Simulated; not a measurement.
# Hf: response to strain

Hf is deformed so: equal xx and yy strain of -3 %. What stress and forces result, by LAPW, PAW and all-electron datasets made for the crystal?

Method: DFT PBE, scalar-relativistic.

## (1) The starting structure

It takes space group Fm-3m (No. 225, cubic). Conventional cell: a = 4.440 Å, b = 4.440 Å, c = 4.440 Å, α = 90.00°, β = 90.00°, γ = 90.00°. Hf (site symmetry m-3m) is surrounded by 12 Hf at 3.14 Å.

Coordinates:

```
CELL_PARAMETERS angstrom
0.00000 2.22000 2.22000
2.22000 0.00000 2.22000
2.22000 2.22000 0.00000
ATOMIC_POSITIONS crystal
Hf 0.00000 0.00000 0.00000
```

## (2) After the deformation

Space group Fm-3m before, I4/mmm after.

## (3) LAPW, all electrons

Input file input.yaml:

```yaml
crystal:
  lattice:
    - [0.0, 2.1534, 2.22]
    - [2.1534, 0.0, 2.22]
    - [2.1534, 2.1534, 0.0]
  atoms:
    - { symbol: Hf, position: [0.0, 0.0, 0.0] }
kpoints:
  mp_grid: { grid: [13, 13, 13] }
  band_path:
    path:
      - [0.0, 0.0, 0.0]
      - [0.0, 0.5, 0.5]
      - [0.25, 0.75, 0.5]
      - [0.0, 0.5, 0.0]
      - [0.0, 0.0, 0.0]
      - [0.5, 0.5, 0.0]
      - [0.3676125, 0.6323875, 0.0]
      - [-0.3676125, 0.3676125, 0.0]
      - [0.0, 0.0, 0.0]
    npoints: 5
scf:
  occupations: { method: fermi_dirac, width: 0.03 }
hamiltonian:
  xc: pbe
  pseudopotentials: { kind: all_electron, lapw: { basis_error: 0.001 } }
output:
  forces: true
  stress: true
  eigenvalues: true
```

Run with:

```bash
> dft run input.yaml --threads 1 --pin off --max-ram 3072MiB --backend cpu --events-out ev --progress --plain --runs-dir out
```

Log, cut to the lines that bear on the results:

```text
LAPW: plane waves up to 7.748 Å⁻¹, error target 1.0e-3 eV per atom; small_component_spin mean_spin; Hf in spheres of 1.523 Å, 36 of its electrons in bands, Dirac shells []
[...]
Pseudopotentials: kind: all_electron
Pseudopotential: Hf, LAPW, valence charge 36, Koelling and Harmon's equation, gaussian nucleus
Functional definition: PBE
[...]
Crystal: 1 atoms, lattice volume = 20.589 Å³
Basis set: ecut = 228.7379578311748 eV, 169 PW (Γ), exchange–correlation at level 2
Bands: 22, of which v1, the nominal top of the filled ones, is band 18 counted from 1 (17 counted from 0)
Symmetry: 16 space group operations
Space group: I4/mmm (ITA 139), of the structure as read, at distance tolerance 2.7e-5 Å
k-points: 196 of 2197
[...]
SCF iter   1: F=—  HF=-410250.205981 eV  |F-HF|=—  |Δ(HF+E_count)|=         —  Δρ=1.95e-2  dr2=5.50e-2  ethr=1.52e-4  ⟨swp⟩=2.9  Hψ=27514  notcnv=0
[...]
SCF iter   8: F=-410250.111362 eV  HF=-410250.111362 eV  |F-HF|=8.85e-9  |Δ(HF+E_count)|=   3.21e-8  Δρ=1.07e-5  dr2=2.22e-8  ethr=2.41e-9  ⟨swp⟩=2.0  Hψ=12968  notcnv=0
[...]
NSCF: frozen V_eff on 41 k-points
SCF converged after 8 iterations
Free energy (F): -410250.111362 eV
[...]
E sigma→0 (E₀):  -410250.109383 eV
Entropy (-TS):   -0.003958 eV (-3.958 meV/atom)
Fermi energy:    21.960557 eV
[...]
--- Forces (eV/Å), atoms counted from 1 ---
  atom   1  Hf    -0.00000000     0.00000000    -0.00000000
[...]
--- Stress (GPa, compression-positive) ---
       11.527109       0.000000      -0.000000
        0.000000      11.527109       0.000000
       -0.000000       0.000000       9.908747
  P = ⅓ Tr σ = 10.9877 GPa (109.877 kbar)
--- Band table (eV; the first three rows and the last of 196) ---
  k-point 0: bands = ["-178.9689", "-178.9650", "-178.9576", "-178.9533", "-178.9533", "-39.5814", "-7.7675", "-7.7648", "-7.7648", "10.4643", "10.4965", "10.4996", "10.4996", "10.5889", "10.5912", "10.5912", "14.4799", "23.1232", "23.5062", "23.5062", "26.1708", "26.7532"]
[...]
```

Run time: 10 s. Hardware: 1 thread of Intel Xeon 6975P-C (Granite Rapids), shared host; peak memory 0.4 GiB.

Result: pressure 10.99 GPa; no gap.

## (4) Frozen-core PAW

Input file input.yaml:

```yaml
crystal:
  lattice:
    - [0.0, 2.1534, 2.22]
    - [2.1534, 0.0, 2.22]
    - [2.1534, 2.1534, 0.0]
  atoms:
    - { symbol: Hf, position: [0.0, 0.0, 0.0] }
kpoints:
  mp_grid: { grid: [13, 13, 13] }
scf:
  occupations: { method: fermi_dirac, width: 0.03 }
hamiltonian:
  xc: pbe
  pseudopotentials: { kind: paw }
output:
  forces: true
  stress: true
  eigenvalues: true
  efg: { contact_densities: true }
```

Run with:

```bash
> dft run input.yaml --threads 1 --pin off --max-ram 3072MiB --backend cpu --events-out ev --progress --plain --runs-dir out
```

Log, cut to the lines that bear on the results:

```text
Hf: output.efg is read without spin–orbit coupling, which moves field gradients at and beside such atoms by some per cent and up to a factor of two; PAW files take it under magnetization.noncollinear and magnetization.spin_orbit
[...]
Pseudopotentials: kind: paw
Pseudopotential: Hf, paw, valence charge 26, recommended cutoff 420 eV (normal)
[... 1 set-up line as earlier in the session ...]
[...]
Crystal: 1 atoms, lattice volume = 20.589 Å³
Basis set: ecut = 420 eV, 403 PW (Γ), exchange–correlation on 48×48×48 points (8 copies of the dense FFT grid, shifted against one another)
Bands: 17, of which v1, the nominal top of the filled ones, is band 13 counted from 1 (12 counted from 0)
[... 2 set-up lines as earlier in the session ...]
k-points: 196 of 2197
[...]
SCF converged after 6 iterations
Free energy (F): -15721.228373 eV
[...]
E sigma→0 (E₀):  -15721.226394 eV
Entropy (-TS):   -0.003958 eV (-3.958 meV/atom)
Fermi energy:    21.613617 eV
[...]
--- Forces (eV/Å), atoms counted from 1 ---
  atom   1  Hf    -0.00000000    -0.00000000     0.00000000
[...]
--- Stress (GPa, compression-positive) ---
       11.491112       0.000000       0.000000
        0.000000      11.491112       0.000000
        0.000000       0.000000       9.874835
  P = ⅓ Tr σ = 10.9524 GPa (109.524 kbar)
--- PAW observables at the nuclei: V_zz in 10²¹ V/m², potentials from the cell's mean, atoms counted from 1 ---
  atom   1  Hf V_zz =    -2.719935   η = 0.0000   by run symmetry: allowed
            electrostatic potential = -14185.669263 V   contact ρ = 7528696.611778 e/Å³
--- Band table (eV; the first three rows and the last of 196) ---
  k-point 0: bands = ["-39.9235", "-8.1127", "-8.1103", "-8.1103", "10.1202", "10.1526", "10.1556", "10.1556", "10.2449", "10.2472", "10.2472", "14.1332", "22.7773", "23.1606", "23.1606", "25.8251", "26.4073"]
[...]
```

It took 2.8 s on 1 thread of Intel Xeon 6975P-C (Granite Rapids), shared host; peak memory 0.43 GiB.

Result: pressure 10.95 GPa; no gap; Vzz Hf -2.72 (η = 0.00) (10²¹ V/m²).

## (5) Datasets made for this crystal

input.yaml: that of step 4 with these lines changed.

```diff
@@ -13,3 +13,3 @@
   xc: pbe
-  pseudopotentials: { kind: paw }
+  pseudopotentials: { kind: all_electron, datasets: crystal }
 output:
```

Run with:

```bash
> dft run input.yaml --threads 1 --pin off --max-ram 3072MiB --backend cpu --events-out ev --progress --plain --runs-dir out
```

Log, cut to the lines that bear on the results:

```text
[...]
band count auto-derived: 18 (N_el = 26.0; filled up to band 13; 17 by the electrons, moments and atoms)
Hf: output.efg is read without spin–orbit coupling, which moves field gradients at and beside such atoms by some per cent and up to a factor of two; PAW files take it under magnetization.noncollinear and magnetization.spin_orbit
[...]
[... 1 set-up line as earlier in the session ...]
Pseudopotential: Hf, paw, valence charge 26, recommended cutoff 400 eV (normal), Koelling and Harmon's equation, gaussian nucleus
[... 1 set-up line as earlier in the session ...]
[...]
Crystal: 1 atoms, lattice volume = 20.589 Å³
Basis set: ecut = 400 eV, 347 PW (Γ), exchange–correlation on 48×48×40 points (8 copies of the dense FFT grid, shifted against one another)
Bands: 18, of which v1, the nominal top of the filled ones, is band 13 counted from 1 (12 counted from 0)
[... 1 set-up line as earlier in the session ...]
[...]
Fermi energy:    21.960497 eV
[...]
  The terms above E_closure are by the made datasets' own strengths, without shells solved beside the bands.
--- Forces (eV/Å), atoms counted from 1 ---
  atom   1  Hf    -0.00000000     0.00000000    -0.00000000
[...]
--- Stress (GPa, compression-positive) ---
       11.525552       0.000000       0.000000
        0.000000      11.525552       0.000000
        0.000000       0.000000       9.906657
  P = ⅓ Tr σ = 10.9859 GPa (109.859 kbar)
--- PAW observables at the nuclei: V_zz in 10²¹ V/m², potentials from the cell's mean, atoms counted from 1 ---
  atom   1  Hf V_zz =    -2.699625   η = 0.0000   by run symmetry: allowed
            electrostatic potential = -14185.665115 V   contact ρ = 7525292.376551 e/Å³
--- Band table (eV; the first three rows and the last of 196) ---
  k-point 0: bands = ["-39.5815", "-7.7677", "-7.7648", "-7.7648", "10.4638", "10.4963", "10.4998", "10.4998", "10.5886", "10.5909", "10.5909", "14.4799", "23.1232", "23.5060", "23.5060", "26.1709"]
[...]
```

Wall time 10 s (1 thread of Intel Xeon 6975P-C (Granite Rapids), shared host); peak memory 0.58 GiB.

Result: pressure 10.99 GPa; no gap; Vzz Hf -2.70 (η = 0.00) (10²¹ V/m²).

## (6) Side by side

Stress (GPa, compression positive):

| method | xx | yy | zz | yz | xz | xy |
| --- | --- | --- | --- | --- | --- | --- |
| LAPW | 11.53 | 11.53 | 9.91 | 0.00 | 0.00 | 0.00 |
| PAW | 11.49 | 11.49 | 9.87 | 0.00 | 0.00 | 0.00 |
| crystal datasets | 11.53 | 11.53 | 9.91 | 0.00 | 0.00 | 0.00 |

| method | pressure (GPa) | Vzz Hf (10²¹ V/m²) | SCF cycles, all passes |
| --- | --- | --- | --- |
| LAPW | 10.99 | – | 8 |
| PAW | 10.95 | -2.72 | 6 |
| crystal datasets | 10.99 | -2.70 | 9 |

## (7) Outcome

```
                                 quantity                                              value
                                 pressure  LAPW 10.99, PAW 10.95, crystal datasets 10.99 GPa
largest shear or deviatoric stress (LAPW)                                           1.08 GPa
```

What this shows: The largest part of the stress beyond the pressure is 1.08 GPa in size, in the zz component. No run of the undeformed cell stands beside it, so the pressure holds what the given cell had before the change. PAW: stress within 0.04 GPa of LAPW. Crystal datasets: stress within 0.01 GPa of LAPW. Spin-orbit coupling is left out, though the cell holds Hf; in elements this heavy it can shift bands and gaps by tenths of an eV.
